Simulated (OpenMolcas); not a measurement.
**Sr⁺: CASSCF and CASPT2 terms and fine-structure levels**

Wanted: the level scheme of Sr⁺ from active-space wave functions, then second-order correlation under several settings.

Program: OpenMolcas 26.06. Level of theory: state-averaged CASSCF and CASPT2, spin-orbit coupling by RASSI with atomic mean-field integrals. These are calculated values, not measurements, unless marked.

### Step 1. The system

| Property | Result |
| --- | --- |
| Species | Sr⁺ (strontium, Z = 38, 37 electrons) |
| Basis | ANO-R2 [6s5p3d1f], 43 functions |
| Scalar Hamiltonian | X2C, finite nucleus |
| Inactive shells | 1s 2s 2p 3s 3p 3d 4s 4p |
| Active space | 1 electron in 9 orbitals (4d 5s 5p) |
| Some configurations of this space | 4d, 5p, 5s |
| Orbitals | optimised for the ground-state spin in each parity, averaged over the low roots |

Outer shells as boxes (Hund's rule):

4d
```
4d [↑ ][  ][  ][  ][  ]
```

5p
```
5p [↑ ][  ][  ]
```

5s
```
5s [↑ ]
```

Each step is its own input file, run in one work folder so that later steps find the files of earlier ones. Labels, J, g values, rates, χT and fits are worked out afterwards by a script from the matrices that RASSI stores.

### Step 2. Basis and integrals

File a.inp:

```
&GATEWAY
Coord
1

Sr 0.0 0.0 0.0
Basis=ANO-R2
Group=XYZ
NoMove
AngMom=0.0 0.0 0.0
AMFI
&SEWARD
```

On the command line:

```
OMP_NUM_THREADS=1 MOLCAS_MEM=2252 MOLCAS_PROJECT=a pymolcas a.inp > a.log
```

Standard output:

```text
Basis set label: SR.ANO-R...6S5P3D1F.

      Electronic valence basis set:
      ------------------
      Associated Effective Charge  38.000000 au
      Associated Actual Charge     38.000000 au
      Nuclear Model: Finite nucleus - Gaussian distribution
        Gaussian exponent, Xi/bohr**(-2):  2.28394E+08

      Shell  nPrim  nBasis  Cartesian Spherical Contaminant
         s      22       6        X
         p      15       5        X
         d      10       3                 X
         f       6       1                 X
                  Relativistic X2C integrals
                  Atomic mean-field integrals
```

### Step 3. Reference wave functions, doublets of even parity, 6 roots

File a.inp:

```
&RASSCF
FileOrb=start.orb
Symmetry=1
Spin=2
nActEl=1 0 0
Inactive=9 9
Ras2=6 3
CIRoot=6 6 1
SDav=6
CIMx=300
Iter=120 100
PrWF=0.3
OrbListing=Nothing
MaxOrb=0
Atom
>>> COPY $Project.JobIph JOB001
```

start.orb holds the contracted functions of the basis, ordered by shell, or the orbitals of the step before.

Standard output:

```text
Wave function specifications:
      -----------------------------

      Number of closed shell electrons          36
      Number of electrons in active shells       1
      Max number of holes in RAS1 space          0
      Max nr of electrons in RAS3 space          0
      Number of inactive orbitals               18
      Number of active orbitals                  9
      Number of secondary orbitals              16
      Spin quantum number                      0.5
      State symmetry                             1
Orbital specifications:
      -----------------------

      Symmetry species                           1   2
                                                ag  au
      Frozen orbitals                            0   0
      Inactive orbitals                          9   9
      Active orbitals                            6   3
      RAS1 orbitals                              0   0
      RAS2 orbitals                              6   3
      RAS3 orbitals                              0   0
      Secondary orbitals                         6  10
      Deleted orbitals                           0   0
      Number of basis functions                 21  22
      Number of CSFs                             6
      Number of root(s) required                 6
      Iter CI   SX   CI       RASSCF       Energy    max ROT     max BLB   max BLB  Level Ln srch  Step   QN
          iter iter root      energy       change     param      element    value   shift minimum  type update
 Nr of preliminary CI iterations:   1
 ###############################################################################
 ###############################################################################
 ###                                                                         ###
 ###                                                                         ###
 ###    WARNING: Problems in orbital optimization.                           ###
 ###                                                                         ###
 ###                                                                         ###
 ###############################################################################
 ###############################################################################
  Warning: In symmetry  2, orbital p=  10 has diagonal density matrix element D(p,p) close to zero. D(p,p)=  0.000000E+00
  Warning: In symmetry  2, orbital p=  11 has diagonal density matrix element D(p,p) close to zero. D(p,p)=  0.000000E+00
        ...
  Warning: In symmetry  2, orbital p=  10 has diagonal density matrix element D(p,p) close to zero. D(p,p)=  0.000000E+00
  Warning: In symmetry  2, orbital p=  11 has diagonal density matrix element D(p,p) close to zero. D(p,p)=  0.000000E+00
  Warning: In symmetry  2, orbital p=  12 has diagonal density matrix element D(p,p) close to zero. D(p,p)=  0.000000E+00
        4   1    2    0  -177.10973932   -1.36E-11   3.60E-06   15  16 1 -3.66E-07   0.50   0.00    SX    NO
      Convergence after  4 iterations
        5   1    2    0  -177.10973932   -1.82E-12   3.60E-06   15  16 1 -2.26E-07   0.50   0.00    SX    NO
      Natural orbitals and occupation numbers for root  1
      sym 1:  -0.000000  -0.000000  -0.000000   0.000000   0.000000   1.000000
      sym 2:   0.000000   0.000000   0.000000
      Natural orbitals and occupation numbers for root  2
      sym 1:   0.000000   1.000000   0.000000  -0.000000   0.000000   0.000000
      sym 2:   0.000000   0.000000   0.000000
      Natural orbitals and occupation numbers for root  3
      sym 1:   1.000000   0.000000   0.000000   0.000000   0.000000   0.000000
      sym 2:   0.000000   0.000000   0.000000
::    RASSCF root number  1 Total energy:  -3177.17304311
::    RASSCF root number  2 Total energy:  -3177.09707856
::    RASSCF root number  3 Total energy:  -3177.09707856
::    RASSCF root number  4 Total energy:  -3177.09707856
::    RASSCF root number  5 Total energy:  -3177.09707856
::    RASSCF root number  6 Total energy:  -3177.09707856
```

The warning on the orbital optimisation comes with active orbitals that are nearly full or empty in all roots, whose rotations are then almost redundant.

### Step 4. CASSCF: doublets of odd parity, 3 roots

File a.inp:

```
&RASSCF
FileOrb=start.orb
Symmetry=2
Spin=2
nActEl=1 0 0
Inactive=9 9
Ras2=6 3
CIRoot=3 3 1
SDav=3
CIMx=300
Iter=120 100
PrWF=0.3
OrbListing=Nothing
MaxOrb=0
Atom
>>> COPY $Project.JobIph JOB002
```

Standard output:

```text
Wave function specifications:
      -----------------------------

      Number of closed shell electrons          36
      Number of electrons in active shells       1
      Max number of holes in RAS1 space          0
      Max nr of electrons in RAS3 space          0
      Number of inactive orbitals               18
      Number of active orbitals                  9
      Number of secondary orbitals              16
      Spin quantum number                      0.5
      State symmetry                             2
Orbital specifications:
      -----------------------

      Symmetry species                           1   2
                                                ag  au
      Frozen orbitals                            0   0
      Inactive orbitals                          9   9
      Active orbitals                            6   3
      RAS1 orbitals                              0   0
      RAS2 orbitals                              6   3
      RAS3 orbitals                              0   0
      Secondary orbitals                         6  10
      Deleted orbitals                           0   0
      Number of basis functions                 21  22
      Number of CSFs                             3
      Number of root(s) required                 3
      Iter CI   SX   CI       RASSCF       Energy    max ROT     max BLB   max BLB  Level Ln srch  Step   QN
          iter iter root      energy       change     param      element    value   shift minimum  type update
 Nr of preliminary CI iterations:   1
 ###############################################################################
 ###############################################################################
 ###                                                                         ###
 ###                                                                         ###
 ###    WARNING: Problems in orbital optimization.                           ###
 ###                                                                         ###
 ###                                                                         ###
 ###############################################################################
 ###############################################################################
  Warning: In symmetry  1, orbital p=  10 has diagonal density matrix element D(p,p) close to zero. D(p,p)=  0.000000E+00
  Warning: In symmetry  1, orbital p=  11 has diagonal density matrix element D(p,p) close to zero. D(p,p)=  0.000000E+00
        ...
  Warning: In symmetry  1, orbital p=  13 has diagonal density matrix element D(p,p) close to zero. D(p,p)=  0.000000E+00
  Warning: In symmetry  1, orbital p=  14 has diagonal density matrix element D(p,p) close to zero. D(p,p)=  0.000000E+00
  Warning: In symmetry  1, orbital p=  15 has diagonal density matrix element D(p,p) close to zero. D(p,p)=  0.000000E+00
        4   1    1    0  -177.05525731   -9.09E-13   0.00E+00    9  15 1 -4.56E-08   0.50   0.00    SX    NO
      Convergence after  4 iterations
        5   1    1    0  -177.05525731    0.00E+00   0.00E+00    9  15 1 -4.56E-08   0.50   0.00    SX    NO
      Natural orbitals and occupation numbers for root  1
      sym 1:   0.000000   0.000000   0.000000   0.000000   0.000000   0.000000
      sym 2:   1.000000  -0.000000   0.000000
      Natural orbitals and occupation numbers for root  2
      sym 1:   0.000000   0.000000   0.000000   0.000000   0.000000   0.000000
      sym 2:  -0.000000   1.000000   0.000000
      Natural orbitals and occupation numbers for root  3
      sym 1:   0.000000   0.000000   0.000000   0.000000   0.000000   0.000000
      sym 2:   0.000000   0.000000   1.000000
::    RASSCF root number  1 Total energy:  -3177.05525731
::    RASSCF root number  2 Total energy:  -3177.05525731
::    RASSCF root number  3 Total energy:  -3177.05525731
```

The warning on the orbital optimisation comes with active orbitals that are nearly full or empty in all roots, whose rotations are then almost redundant.

### Step 5. State interaction with spin-orbit coupling

File a.inp:

```
&RASSI
NrOfJobIphs=2 6 3
1 2 3 4 5 6
1 2 3
IphNames
JOB001
JOB002
EJob
SpinOrbit
DIPRint=1.0
SOCoupling=1000.0
Subsets=2
MEES
Property=10
'ANGMOM' 1 'ANGMOM' 2 'ANGMOM' 3 'MLTPL  1' 1 'MLTPL  1' 2 'MLTPL  1' 3
'AMFI' 1 'AMFI' 2 'AMFI' 3 'MLTPL  2' 6
SOProperty=3
'ANGMOM' 1 'ANGMOM' 2 'ANGMOM' 3
```

On the command line:

```
OMP_NUM_THREADS=1 MOLCAS_MEM=2252 MOLCAS_PROJECT=a pymolcas a.inp > a.log
```

Standard output:

```text
SPIN-FREE ENERGIES:
  (Shifted by EMIN (a.u.) =      -3177.1730431090)

 SF State       Relative EMIN(au)   Rel lowest level(eV)    D:o, cm**(-1)      L_eff

     1             0.0000000000        0.0000000000              0.0000         0.0
     2             0.0759645493        2.0671006928          16672.2915         2.0
     3             0.0759645493        2.0671006928          16672.2915         2.0
     4             0.0759645493        2.0671006928          16672.2915         2.0
     5             0.0759645493        2.0671006928          16672.2915         2.0
     6             0.0759645493        2.0671006928          16672.2915         2.0
     7             0.1177858004        3.2051149082          25850.9951         1.0
     8             0.1177858004        3.2051149082          25850.9951         1.0
     9             0.1177858004        3.2051149082          25850.9951         1.0
     Dipole printing threshold changed to   1.00000000E+00

++ Dipole transition strengths (spin-free states):
   -----------------------------------------------
     for osc. strength at least  1.00000000E+00

  ( Max oscillator strength is only   0.42660413535719593      )
--
Eigenvalues of complex Hamiltonian:
   -----------------------------------
  (Shifted by EMIN (a.u.) =      -3177.1730431090)

 SO State       Relative EMIN(au)   Rel lowest level(eV)    D:o, cm**(-1)     J-value

     1             0.0000000000        0.0000000000              0.0000         0.4
     2             0.0000000000        0.0000000000              0.0000         0.4
     3             0.0752138413        2.0466728862          16507.5301         1.4
     4             0.0752138413        2.0466728862          16507.5301         1.3
     5             0.0752138413        2.0466728862          16507.5301         1.0
     6             0.0752138413        2.0466728862          16507.5301         1.0
     7             0.0764650214        2.0807192305          16782.1324         2.3
     8             0.0764650214        2.0807192305          16782.1324         2.2
     9             0.0764650214        2.0807192305          16782.1324         1.4
    10             0.0764650214        2.0807192305          16782.1324         2.2
    11             0.0764650214        2.0807192305          16782.1324         2.2
    12             0.0764650214        2.0807192305          16782.1324         1.5
    13             0.1153917815        3.1399703372          25325.5687         0.4
    14             0.1153917815        3.1399703372          25325.5687         0.4
    15             0.1189828098        3.2376871937          26113.7083         1.4
    16             0.1189828098        3.2376871937          26113.7083         1.4
    17             0.1189828098        3.2376871937          26113.7083         0.8
    18             0.1189828098        3.2376871937          26113.7083         0.8
Weights of the five most important spin-orbit-free states for each spin-orbit state.

 SO State  Total energy (au)           Spin-free states, spin, and weights
 -------------------------------------------------------------------------------------------------------
    1         0.000000       1 0.5  1.0000    9 0.5  0.0000    8 0.5  0.0000    7 0.5  0.0000    6 0.5  0.0000
    2         0.000000       1 0.5  1.0000    9 0.5  0.0000    8 0.5  0.0000    7 0.5  0.0000    6 0.5  0.0000
    3         0.075214       6 0.5  0.3118    5 0.5  0.2508    2 0.5  0.2171    3 0.5  0.1856    4 0.5  0.0347
    4         0.075214       2 0.5  0.3536    6 0.5  0.2658    5 0.5  0.2115    4 0.5  0.1236    3 0.5  0.0455
    5         0.075214       4 0.5  0.3280    5 0.5  0.2361    3 0.5  0.2142    6 0.5  0.1522    2 0.5  0.0694
    6         0.075214       3 0.5  0.3546    4 0.5  0.3138    2 0.5  0.1599    5 0.5  0.1015    6 0.5  0.0701
    7         0.076465       6 0.5  0.5340    5 0.5  0.1703    3 0.5  0.1446    2 0.5  0.1204    4 0.5  0.0308
    8         0.076465       6 0.5  0.5500    5 0.5  0.1605    2 0.5  0.1437    3 0.5  0.0913    4 0.5  0.0546
    9         0.076465       4 0.5  0.5091    3 0.5  0.2575    2 0.5  0.1188    6 0.5  0.0689    5 0.5  0.0456
   10         0.076465       5 0.5  0.4395    3 0.5  0.3093    2 0.5  0.1607    4 0.5  0.0795    6 0.5  0.0110
   11         0.076465       5 0.5  0.3746    2 0.5  0.3518    3 0.5  0.1893    4 0.5  0.0738    6 0.5  0.0104
   12         0.076465       4 0.5  0.4521    2 0.5  0.3045    3 0.5  0.2081    6 0.5  0.0257    5 0.5  0.0096
```

These steps: 8.6 s of run time, 1 thread of Arm Neoverse V1, shared host.

Spin-free terms, from the roots grouped by L:

| configuration | term | E (cm-1) |
| --- | --- | --- |
| 5s | 2S | 0.0 |
| 4d | 2D | 16672 |
| 5p | 2P* | 25851 |

Fine-structure levels, from the RASSI matrices grouped by J:

```csv
Configuration,Term,J,E (cm-1),g,Leading %
5s,2S,1/2,0.0,2.002,100
4d,2D,3/2,16508,0.800,100
4d,2D,5/2,16782,1.200,100
5p,2P*,1/2,25326,0.666,100
5p,2P*,3/2,26114,1.334,100
```

The strongest lines between these levels (CASSCF energies, vacuum wavelengths; moments from the reference wave functions; branching within the model space):

| upper | lower | type | λ (nm) | A (s-1) | branching % |
| --- | --- | --- | --- | --- | --- |
| 5p 2P* 3/2 | 5s 2S 1/2 | E1 | 382.9 | 1.96e+08 | 95.0 |
| 5p 2P* 1/2 | 5s 2S 1/2 | E1 | 394.9 | 1.79e+08 | 95.4 |
| 4d 2D 5/2 | 5s 2S 1/2 | E2 | 595.9 | 6.36e+00 | 100.0 |
| 4d 2D 3/2 | 5s 2S 1/2 | E2 | 605.8 | 5.85e+00 | 100.0 |
| 5p 2P* 3/2 | 4d 2D 3/2 | E1 | 1041 | 1.13e+06 | 0.5 |
| 5p 2P* 3/2 | 4d 2D 5/2 | E1 | 1072 | 9.29e+06 | 4.5 |
| 5p 2P* 1/2 | 4d 2D 3/2 | E1 | 1134 | 8.71e+06 | 4.6 |
| 5p 2P* 3/2 | 5p 2P* 1/2 | M1 | 12690 | 4.42e-03 | 0.0 |
| 4d 2D 5/2 | 4d 2D 3/2 | M1 | 36420 | 2.24e-04 | 0.0 |

### Step 6. CASPT2: IPEA 0.5 (closed shells correlated: 4s 4p)

File a.inp:

```
>>> COPY JOB001 $Project.JobIph
&CASPT2
Multistate=6 1 2 3 4 5 6
NoMult
Frozen=8 6
IPEA=0.5
MaxIter=60
WThr=0.0 0.3 0.05
PrWF=0.5
NoMix
>>> COPY JOB002 $Project.JobIph
&CASPT2
Multistate=3 1 2 3
NoMult
Frozen=8 6
IPEA=0.5
MaxIter=60
WThr=0.0 0.3 0.05
PrWF=0.5
NoMix
```

Standard output:

```text
Orbital specifications:
      -----------------------

      Symmetry species                           1   2
                                                ag  au
      Frozen orbitals                            8   6
      Inactive orbitals                          1   3
      Active orbitals                            6   3
      Secondary orbitals                         6  10
      Deleted orbitals                           0   0
      Number of basis functions                 21  22
Type of calculation                        SS-CASPT2
      Fock operator                              state-specific
      IPEA shift                                 0.50
      Real shift                                 0.00
      Imaginary shift                            0.00
      The input orbitals will be transformed to quasi-canonical
Reference energy:       -3177.1730431090
      E2 (Non-variational):      -0.1780988739
      E2 (Variational):          -0.1780988723
      Total energy:           -3177.3511419813
      Residual norm:              0.0000000826
      Reference weight:           0.95201
      Contributions to the CASPT2 correlation energy
      Active & Virtual Only:         -0.0000000026
      One Inactive Excited:          -0.0155725515
      Two Inactive Excited:          -0.1625263198
Reference energy:       -3177.0970785597
      E2 (Non-variational):      -0.1753831645
      E2 (Variational):          -0.1753831658
      Total energy:           -3177.2724617255
      Residual norm:              0.0000000963
      Reference weight:           0.95445
      Contributions to the CASPT2 correlation energy
      Active & Virtual Only:          0.0000000003
      One Inactive Excited:          -0.0211185199
      Two Inactive Excited:          -0.1542646449
::    CASPT2 Root  1     Total energy:  -3177.35114198
::    CASPT2 Root  2     Total energy:  -3177.27246173
::    CASPT2 Root  3     Total energy:  -3177.27254725
::    CASPT2 Root  4     Total energy:  -3177.27148754
::    CASPT2 Root  5     Total energy:  -3177.27246562
::    CASPT2 Root  6     Total energy:  -3177.27251531
Orbital specifications:
      -----------------------

      Symmetry species                           1   2
                                                ag  au
      Frozen orbitals                            8   6
      Inactive orbitals                          1   3
      Active orbitals                            6   3
      Secondary orbitals                         6  10
      Deleted orbitals                           0   0
      Number of basis functions                 21  22
Type of calculation                        SS-CASPT2
      Fock operator                              state-specific
      IPEA shift                                 0.50
      Real shift                                 0.00
      Imaginary shift                            0.00
      The input orbitals will be transformed to quasi-canonical
Reference energy:       -3177.0552573086
      E2 (Non-variational):      -0.1728624451
      E2 (Variational):          -0.1728624466
      Total energy:           -3177.2281197552
      Residual norm:              0.0000000511
      Reference weight:           0.95377
      Contributions to the CASPT2 correlation energy
      Active & Virtual Only:          0.0000000000
      One Inactive Excited:          -0.0107612377
      Two Inactive Excited:          -0.1621012073
Reference energy:       -3177.0552573086
      E2 (Non-variational):      -0.1728624451
      E2 (Variational):          -0.1728624466
      Total energy:           -3177.2281197552
      Residual norm:              0.0000000511
      Reference weight:           0.95377
      Contributions to the CASPT2 correlation energy
      Active & Virtual Only:          0.0000000000
      One Inactive Excited:          -0.0107612377
      Two Inactive Excited:          -0.1621012073
::    CASPT2 Root  1     Total energy:  -3177.22811976
::    CASPT2 Root  2     Total energy:  -3177.22811976
::    CASPT2 Root  3     Total energy:  -3177.22811976
```

This run took 2 s in all on 1 thread of Arm Neoverse V1, shared host.

SS-CASPT2: lowest energy less the reference's lowest, -0.1781 hartree; reference weights 0.952 to 0.955.

Spin-free terms, from the roots grouped by L:

```
configuration  term  E (cm-1)  spread (cm-1)
           5s    2S       0.0              0
           4d    2D     17300            233
           5p   2P*     27000              0
```

Fine-structure levels, from the RASSI matrix with the averaged CASPT2 term energies on its diagonal:

```csv
Configuration,Term,J,E (cm-1),g,Leading %
5s,2S,1/2,0.0,2.002,100
4d,2D,3/2,17140,0.800,100
4d,2D,5/2,17410,1.200,100
5p,2P*,1/2,26470,0.666,100
5p,2P*,3/2,27260,1.334,100
```

[end of part 1 of 2]
